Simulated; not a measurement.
# GaH4C4I3N2: from the listed structure to its properties, part 2 of 3

The task, for GaH4C4I3N2: relax cell and atoms.

DFT PBE+D3(BJ), scalar-relativistic, plane waves, PAW.

## 3. Coarse relaxation

The input, input.yaml:

```yaml
crystal:
  lattice:
    - [7.1493, 0.0, 0.0]
    - [0.3676994926, 9.3920049895, 0.0]
    - [1.7362040962, 4.5817822324, 8.1582252458]
  atoms:
    - { symbol: Ga, position: [0.13816, 0.32785, 0.3418] }
    - { symbol: Ga, position: [0.86184, 0.67215, 0.6582] }
    - { symbol: H, position: [0.3638, 0.5985, 0.3403] }
    - { symbol: H, position: [0.6362, 0.4015, 0.6597] }
    - { symbol: H, position: [0.4107, 0.8763, 0.1862] }
    - { symbol: H, position: [0.5893, 0.1237, 0.8138] }
    - { symbol: H, position: [0.0656, 0.8898, 0.9082] }
    - { symbol: H, position: [0.9344, 0.1102, 0.0918] }
    - { symbol: H, position: [0.0083, 0.6112, 0.0634] }
    - { symbol: H, position: [0.9917, 0.3888, 0.9366] }
    - { symbol: C, position: [0.2993, 0.6564, 0.251] }
    - { symbol: C, position: [0.7007, 0.3436, 0.749] }
    - { symbol: C, position: [0.3267, 0.8227, 0.1578] }
    - { symbol: C, position: [0.6733, 0.1773, 0.8422] }
    - { symbol: C, position: [0.1283, 0.8313, 0.9986] }
    - { symbol: C, position: [0.8717, 0.1687, 0.0014] }
    - { symbol: C, position: [0.0948, 0.664, 0.0904] }
    - { symbol: C, position: [0.9052, 0.336, 0.9096] }
    - { symbol: I, position: [0.34237, 0.24413, 0.15283] }
    - { symbol: I, position: [0.65763, 0.75587, 0.84717] }
    - { symbol: I, position: [0.2354, 0.23945, 0.61178] }
    - { symbol: I, position: [0.7646, 0.76055, 0.38822] }
    - { symbol: I, position: [0.78964, 0.27563, 0.36465] }
    - { symbol: I, position: [0.21036, 0.72437, 0.63535] }
    - { symbol: "N", position: [0.1819, 0.5755, 0.2164] }
    - { symbol: "N", position: [0.8181, 0.4245, 0.7836] }
    - { symbol: "N", position: [0.2441, 0.9141, 0.0309] }
    - { symbol: "N", position: [0.7559, 0.0859, 0.9691] }
basis:
  ecutwfc: 420
kpoints:
  mp_grid: { grid: [4, 4, 4] }
hamiltonian:
  xc: pbe
  dispersion: d3bj
scf:
  occupations: { method: gaussian, width: 0.1 }
output:
  forces: true
  stress: true
  eigenvalues: true
relax:
  adjacent_minimum: "off"
  f_tol: 0.05
  max_steps: 80
  cell: { stress_tol: 0.5 }
```

Run with:

```
dft run input.yaml --threads 8 --pin off --max-ram 22528MiB --backend cpu --events-out ev --progress --plain --runs-dir out
```

The program printed:

```text
Warning: RAYON_NUM_THREADS=8 ignored (pool sized by the plan → 8); use --threads N
Engine: dft, aarch64-unknown-linux-gnu
Pseudopotentials: kind: paw
Pseudopotential: Ga, paw, valence charge 13, recommended cutoff 420 eV (normal), Ga.paw
Pseudopotential: H, paw, valence charge 1, recommended cutoff 420 eV (normal), H.paw
Pseudopotential: C, paw, valence charge 4, recommended cutoff 420 eV (normal), C.paw
Pseudopotential: I, paw, valence charge 17, recommended cutoff 420 eV (normal), I.paw
Pseudopotential: N, paw, valence charge 5, recommended cutoff 420 eV (normal), N.paw
Functional definition: PBE
  parameter kappa = 0.804
  parameter beta = 0.06672455060314922
  exchange = pbe_x(kappa = kappa, mu = beta*pi^2/3)
  correlation = pbe_c(beta = beta)
Crystal: 28 atoms, lattice volume = 547.794 Å³
Basis set: ecut = 420 eV, 10677 PW (Γ), exchange–correlation on 96×128×128 points (8 copies of the dense FFT grid, shifted against one another)
Bands: 122, of which v1, the nominal top of the filled ones, is band 94 counted from 1 (93 counted from 0)
Symmetry: 2 space group operations
Space group: P-1 (ITA 2), of the structure as read, at distance tolerance 8.2e-5 Å
k-points: 36 of 64
Non-local potential: Ga, projectors of the file, l = 0: 2, l = 1: 2, l = 2: 3, l = 3: 1
Non-local potential: H, projectors of the file, l = 0: 2, l = 1: 1
Non-local potential: C, projectors of the file, l = 0: 2, l = 1: 2, l = 2: 1
Non-local potential: I, projectors of the file, l = 0: 2, l = 1: 2, l = 2: 2, l = 3: 2
Non-local potential: N, projectors of the file, l = 0: 2, l = 1: 2, l = 2: 1
PAW form: soft (Blöchl's): semilocal exchange-correlation on the pseudo side does not see the compensation charge
PAW one-centre angular grid: Ga, 590 points (default); XC on 64 Gauss nodes
PAW one-centre angular grid: H, 110 points (default); XC on 64 Gauss nodes
PAW one-centre angular grid: C, 110 points (default); XC on 64 Gauss nodes
PAW one-centre angular grid: I, 590 points (default); XC on 64 Gauss nodes
PAW one-centre angular grid: N, 110 points (default); XC on 64 Gauss nodes
Initial density: superposition of atomic densities (neutral atoms: chi_scale 0, normalization atom), corrected by the library's trained network
Initial wavefunctions: pseudopotential atomic-orbital guess
Functional: x = pbe(κ = 0.804, μ = 0.2195149727645171), c = pbe(β = 0.06672455060314922)
SCF iter   1: F=—  HF=-56317.588014 eV  |F-HF|=—  |Δ(HF+E_count)|=         —  Δρ=3.94e-3  dr2=1.66e-1  ethr=1.77e-3  ⟨swp⟩=6.0  Hψ=18648  notcnv=0  defer=518
preconditioner: auto → Resta (q_TF=auto, 2.283 Å⁻¹)  ε∞=2.7  [insulator: Δε(μ)=2.183 eV  Ē_g=13.523 eV  σ=0.100 eV  W_gap=1.00  n_scr=108 (ndim 8)  ℏωp=17.7 eV  f_vac=0.180  D(μ)=0.00/eV (n_scr^D=0)  ε∞_Penn≈2.7]
SCF iter   2: F=—  HF=-56317.562328 eV  |F-HF|=—  |Δ(HF+E_count)|=   2.57e-2  Δρ=2.17e-3  dr2=2.22e-2  ethr=8.81e-5  ⟨swp⟩=2.0  Hψ=7067  notcnv=0  defer=641
SCF iter   3: F=—  HF=-56317.559782 eV  |F-HF|=—  |Δ(HF+E_count)|=   2.55e-3  Δρ=9.41e-4  dr2=4.31e-3  ethr=1.18e-5  ⟨swp⟩=2.0  Hψ=5671  notcnv=0  defer=641
SCF iter   4: F=—  HF=-56317.560903 eV  |F-HF|=—  |Δ(HF+E_count)|=   1.12e-3  Δρ=3.52e-4  dr2=7.20e-4  ethr=2.29e-6  ⟨swp⟩=2.0  Hψ=5760  notcnv=0  defer=641
SCF iter   5: F=—  HF=-56317.561069 eV  |F-HF|=—  |Δ(HF+E_count)|=   1.66e-4  Δρ=9.33e-5  dr2=6.10e-5  ethr=3.83e-7  ⟨swp⟩=2.0  Hψ=5824  notcnv=0  defer=641
SCF iter   6: F=—  HF=-56317.561447 eV  |F-HF|=—  |Δ(HF+E_count)|=   3.77e-4  Δρ=3.40e-5  dr2=8.65e-6  ethr=3.25e-8  ⟨swp⟩=2.0  Hψ=5832  notcnv=0  defer=641
SCF iter   7: F=—  HF=-56317.561454 eV  |F-HF|=—  |Δ(HF+E_count)|=   7.23e-6  Δρ=1.44e-5  dr2=1.43e-6  ethr=4.60e-9  ⟨swp⟩=2.0  Hψ=5904  notcnv=0  defer=641
SCF iter   8: F=—  HF=-56317.561455 eV  |F-HF|=—  |Δ(HF+E_count)|=   1.05e-6  Δρ=6.14e-6  dr2=2.30e-7  ethr=7.61e-10  ⟨swp⟩=2.0  Hψ=5904  notcnv=0  defer=641
SCF iter   9: F=-56317.561455 eV  HF=-56317.561455 eV  |F-HF|=2.05e-8  |Δ(HF+E_count)|=   1.16e-7  Δρ=1.89e-6  dr2=2.47e-8  ethr=5.32e-11  ⟨swp⟩=16.0  Hψ=27180  notcnv=0
SCF 1 converged in 9 iterations: F = -56317.561455 eV  dr2 = 2.47e-8
relax step   1: F+E_penalty+E_count = -56317.56145510 eV  Δ(F+E_penalty+E_count) = +0.000e0 eV  max|allowed force component| = 5.537e0 eV/Å  Δτ_max = 0.0000 Å  P = +7.025 GPa  Ω = 547.794 Å³  (9 SCF iters, dr2 threshold 1.00e-7 eV, accepted)
[... 15 lines left out ...]
relax step   2: F+E_penalty+E_count = -56320.93219650 eV  Δ(F+E_penalty+E_count) = -3.371e0 eV  max|allowed force component| = 1.226e0 eV/Å  Δτ_max = 0.1669 Å  P = +1.662 GPa  Ω = 534.335 Å³  energy of the carried Pulay correction = +1.704e-2 eV  (8 SCF iters, dr2 threshold 2.80e-6 eV, accepted)
[... 12 lines left out ...]
relax step   3: F+E_penalty+E_count = -56321.16474174 eV  Δ(F+E_penalty+E_count) = -2.325e-1 eV  max|allowed force component| = 2.824e-1 eV/Å  Δτ_max = 0.0941 Å  P = +0.260 GPa  Ω = 558.488 Å³  energy of the carried Pulay correction = -1.324e-2 eV  (7 SCF iters, dr2 threshold 2.80e-6 eV, accepted)
[... 11 lines left out ...]
relax step   4: F+E_penalty+E_count = -56321.20473568 eV  Δ(F+E_penalty+E_count) = -3.999e-2 eV  max|allowed force component| = 7.520e-2 eV/Å  Δτ_max = 0.0411 Å  P = -0.022 GPa  Ω = 549.261 Å³  energy of the carried Pulay correction = -1.831e-3 eV  (6 SCF iters, dr2 threshold 2.80e-6 eV, accepted)
[... 11 lines left out ...]
relax step   5: F+E_penalty+E_count = -56321.21009507 eV  Δ(F+E_penalty+E_count) = -5.359e-3 eV  max|allowed force component| = 3.449e-2 eV/Å  Δτ_max = 0.0205 Å  P = -0.023 GPa  Ω = 547.066 Å³  energy of the carried Pulay correction = +9.110e-4 eV  (6 SCF iters, dr2 threshold 3.53e-7 eV, accepted)
[... 8 lines left out ...]
relax step   6: F+E_penalty+E_count = -56321.20926195 eV  Δ(F+E_penalty+E_count) = +8.331e-4 eV  max|allowed force component| = 3.442e-2 eV/Å  Δτ_max = 0.0000 Å  P = -0.042 GPa  Ω = 547.066 Å³  stress off target by 1.12e-1 GPa  SCF on the basis re-selected at this cell (its energy is not comparable with the rows above)  (4 SCF iters)
basis re-selected at this cell: Δ(F+E_penalty+E_count) = +8.331e-4 eV, ΔP = -0.019 GPa vs the last step (what re-selecting the basis moved, of the pressure what is left beyond the Pulay correction that the steps carried, after the strain that the cell walked since its last selection, with what the two solves' SCF thresholds leave and, on support functions, any second-order correction that the steps lacked; it is no measure of the basis error at this ecutwfc). This SCF's stress stands 1.12e-1 GPa from its target on what of the cell is left free (relax.cell.stress_tol is 5.00e-1 GPa) and its largest allowed force component is 3.44e-2 eV/Å (relax.f_tol is 5.00e-2 eV/Å): within both
SCF converged after 4 iterations
Free energy (F): -56321.209262 eV
Harris-Foulkes:  -56321.209262 eV  (|F-HF|=8.40e-9)
Internal energy: -56321.209262 eV  (E = F + TS)
E sigma→0 (E₀):  -56321.209262 eV
Fermi energy:    3.478137 eV
--- Per-component energies (eV) ---
  E_band       = -3126.496828
  E_kinetic    = 2713.214501
  E_local      = -22621.725523  (includes V_loc(G=0)·N_el)
  E_nonlocal   = 728.442796
  E_hartree    = 10633.936930
  E_xc         = -1590.830592
  E_vxc        = -1744.568390  (∫ρ·V_xc dr)
  E_paw        = -34190.552949  (= ΣΔE_a)
  E_vpaw       = -3469.722201  (= ΣTr[D̂ρ^β])
  E_aug_tail   = -0.010730  (compensation charges beyond the density's cutoff)
  E_ewald      = -11990.153934
  E_disp       = -3.529762  (pairwise vdW)
  E_smearing   = -0.000000  (= −TS)
  E_closure    = 0.000000  (closes the sum)
  Σ components = -56321.209262   (vs F -56321.209262, Δ=0.00e0)
--- Forces (eV/Å), atoms counted from 1 ---
  atom   1  Ga    -0.00131529    -0.00789598     0.00381299
  atom   2  Ga     0.00131529     0.00789598    -0.00381299
  atom   3  H     -0.02007396    -0.01437281    -0.00533900
  atom   4  H      0.02007396     0.01437281     0.00533900
  atom   5  H     -0.01755628    -0.00642794    -0.00891922
  atom   6  H      0.01755628     0.00642794     0.00891922
  atom   7  H      0.01326484     0.00601050     0.00734374
  atom   8  H     -0.01326484    -0.00601050    -0.00734374
  atom   9  H      0.01847626    -0.00293265     0.01860447
  atom  10  H     -0.01847626     0.00293265    -0.01860447
  atom  11  C      0.02719396     0.02196334    -0.00147058
  atom  12  C     -0.02719396    -0.02196334     0.00147058
  atom  13  C      0.00762549     0.00246368    -0.00336541
  atom  14  C     -0.00762549    -0.00246368     0.00336541
  atom  15  C     -0.01543759    -0.01361952     0.00054760
  atom  16  C      0.01543759     0.01361952    -0.00054760
  atom  17  C     -0.03090771     0.01671090    -0.03442043
  atom  18  C      0.03090771    -0.01671090     0.03442043
  atom  19  I     -0.00267238    -0.00011733     0.00074333
  atom  20  I      0.00267238     0.00011733    -0.00074333
  atom  21  I     -0.00300436     0.00229809    -0.00361360
  atom  22  I      0.00300436    -0.00229809     0.00361360
  atom  23  I      0.00787964    -0.00688227    -0.00461581
  atom  24  I     -0.00787964     0.00688227     0.00461581
  atom  25  N      0.00611457     0.01642934     0.00593762
  atom  26  N     -0.00611457    -0.01642934    -0.00593762
  atom  27  N      0.00267626    -0.02246468     0.01787020
  atom  28  N     -0.00267626     0.02246468    -0.01787020
  max |Σ_I F_I| component: 0.00e0 eV/Å
--- Stress (GPa, compression-positive) ---
       -0.040431      -0.043729      -0.051534
       -0.043732      -0.038824      -0.003630
       -0.051530      -0.003625      -0.047745
  P = ⅓ Tr σ = -0.0423 GPa (-0.423 kbar)
--- Band table (eV; the first three rows and the last of 36) ---
  k-point 0: bands = ["-41.2763", "-41.2763", "-41.2147", "-41.2147", "-41.2095", "-41.2095", "-41.1806", "-41.1806", "-41.1538", "-41.1538", "-41.1161", "-41.1161", "-41.1128", "-41.1128", "-41.0909", "-41.0909", "-41.0867", "-41.0866", "-41.0423", "-41.0423", "-41.0418", "-41.0418", "-40.9403", "-40.9403", "-40.9400", "-40.9400", "-40.9182", "-40.9182", "-40.9180", "-40.9180", "-17.5124", "-17.4993", "-15.5320", "-15.4912", "-12.0596", "-12.0378", "-11.8711", "-11.8689", "-11.8678", "-11.8676", "-11.8565", "-11.8550", "-11.7610", "-11.7608", "-11.7415", "-11.7354", "-9.3344", "-9.2427", "-9.1259", "-9.0830", "-8.9893", "-8.8033", "-8.6132", "-8.5854", "-8.5336", "-8.4983", "-5.9575", "-5.9047", "-5.5531", "-5.5277", "-4.4509", "-4.2568", "-3.5262", "-3.4609", "-3.3539", "-3.2362", "-3.2317", "-3.0955", "-1.9974", "-1.9513", "-1.3242", "-1.1102", "-0.8699", "-0.7745", "-0.0675", "0.0059", "0.3145", "0.3949", "0.4752", "0.5883", "1.1014", "1.1293", "1.3697", "1.4936", "1.5588", "1.6074", "1.7589", "1.8906", "1.9521", "1.9727", "2.0067", "2.0710", "2.1723", "2.2231", "4.6959", "4.7761", "5.5687", "5.6363", "5.6541", "5.9135", "7.4895", "7.7587", "8.0387", "8.2529", "8.3000", "8.3299", "8.3556", "8.9151", "8.9391", "9.0898", "9.3707", "9.6241", "9.7554", "9.7885", "9.8589", "10.1324", "10.1935", "10.3251", "10.4783", "10.6221", "10.6655", "10.7970"]
[... 3 lines left out ...]
--- Relaxed structure (5 steps of the walk, 5 accepted, 1 SCFs on fresh bases) ---
  F+E_penalty+E_count = -56321.20926195 eV   max|allowed force component| = 3.442e-2 eV/Å   (the final SCF, on the basis selected at the relaxed cell)
  cell:  # Å, volume = 547.0661 Å³
    - [7.17127804399628, -0.006912488021223873, 0.0029668554676637485]
    - [0.3597489510981158, 9.39917667001893, -0.018203289643523014]
    - [1.740496982271702, 4.567831035222429, 8.107711819603418]
  atoms:
    - { symbol: Ga, position: [0.1342779132866921, 0.326099485786034, 0.3429777588637906] }
    - { symbol: Ga, position: [0.8657220867133082, 0.6739005142139657, 0.657022241136209] }
    - { symbol: H, position: [0.3647639769369751, 0.5836391249402013, 0.358597949309529] }
    - { symbol: H, position: [0.6352360230630246, 0.41636087505979824, 0.6414020506904704] }
    - { symbol: H, position: [0.4177020392003364, 0.8894251476510999, 0.19309782959958335] }
    - { symbol: H, position: [0.5822979607996632, 0.11057485234889963, 0.8069021704004162] }
    - { symbol: H, position: [0.056056573686402406, 0.902486962427481, 0.8906006744353026] }
    - { symbol: H, position: [0.9439434263135976, 0.09751303757251857, 0.10939932556469706] }
    - { symbol: H, position: [-0.006154054378159716, 0.5994253583958346, 0.06015518493074054] }
    - { symbol: H, position: [1.0061540543781597, 0.400574641604165, 0.9398448150692591] }
    - { symbol: C, position: [0.29597497751427604, 0.655897658742848, 0.2536962488226458] }
    - { symbol: C, position: [0.704025022485724, 0.3441023412571515, 0.7463037511773539] }
    - { symbol: C, position: [0.3245060409780363, 0.8251319766219523, 0.16086473115842803] }
    - { symbol: C, position: [0.6754939590219635, 0.17486802337804724, 0.8391352688415715] }
    - { symbol: C, position: [0.12585716780086095, 0.8326874235692487, 0.9954413695613169] }
    - { symbol: C, position: [0.8741428321991389, 0.16731257643075098, 0.004558630438682825] }
    - { symbol: C, position: [0.09235526541626582, 0.6640710192821658, 0.08744891561905695] }
    - { symbol: C, position: [0.9076447345837345, 0.3359289807178337, 0.9125510843809426] }
    - { symbol: I, position: [0.3408898948285882, 0.2453458535006216, 0.14767353184466328] }
    - { symbol: I, position: [0.6591101051714118, 0.7546541464993778, 0.8523264681553363] }
    - { symbol: I, position: [0.2365000218130758, 0.23827075832167627, 0.6153871642762695] }
    - { symbol: I, position: [0.763499978186924, 0.7617292416783231, 0.38461283572373] }
    - { symbol: I, position: [0.7825388102005658, 0.2756846842248668, 0.36480955058313086] }
    - { symbol: I, position: [0.21746118979943382, 0.7243153157751328, 0.6351904494168688] }
    - { symbol: N, position: [0.17933719422757238, 0.5766679593724333, 0.21554514299386676] }
    - { symbol: N, position: [0.8206628057724273, 0.42333204062756635, 0.7844548570061329] }
    - { symbol: N, position: [0.24156272525554476, 0.9141484091859549, 0.031058633831485348] }
    - { symbol: N, position: [0.7584372747444552, 0.08585159081404503, 0.9689413661685141] }
```

Wall time 3.2 min (8 threads of Arm Neoverse V2, shared host); peak memory 3.9 GiB.

Step by step:

| step | energy from step 1 (eV/cell) | largest force component (eV/Å) | pressure (GPa) | volume (Å³) |
| --- | --- | --- | --- | --- |
| 1 | 0.0000 | 5.5366 | 7.02 | 547.79 |
| 2 | -3.3707 | 1.2260 | 1.66 | 534.34 |
| 3 | -3.6033 | 0.2824 | 0.26 | 558.49 |
| 4 | -3.6433 | 0.0752 | -0.02 | 549.26 |
| 5 | -3.6486 | 0.0345 | -0.02 | 547.07 |
| 6 | -3.6478 | 0.0344 | -0.04 | 547.07 |

Step 1 is the start. Step 6 repeats the geometry before it on a plane-wave basis chosen anew for that cell, so its energy need not be comparable with the rows above.

|  | before | after | change |
| --- | --- | --- | --- |
| a (Å) | 7.149 | 7.171 | +0.3 % |
| b (Å) | 9.399 | 9.406 | +0.1 % |
| c (Å) | 9.517 | 9.467 | -0.5 % |
| α (°) | 60.78 | 60.82 | +0.1 % |
| β (°) | 79.49 | 79.41 | -0.1 % |
| γ (°) | 87.76 | 87.86 | +0.1 % |
| volume (Å³/atom) | 19.56 | 19.54 | -0.1 % |
| shortest distance (Å) | 0.949 | 1.090 | +14.8 % |
| space group (0.01 Å) | P-1 | P-1 | same |

Forces and stress were held to the start's 2 operations: a distortion of lower symmetry was not tested.

[end of part 2 of 3]
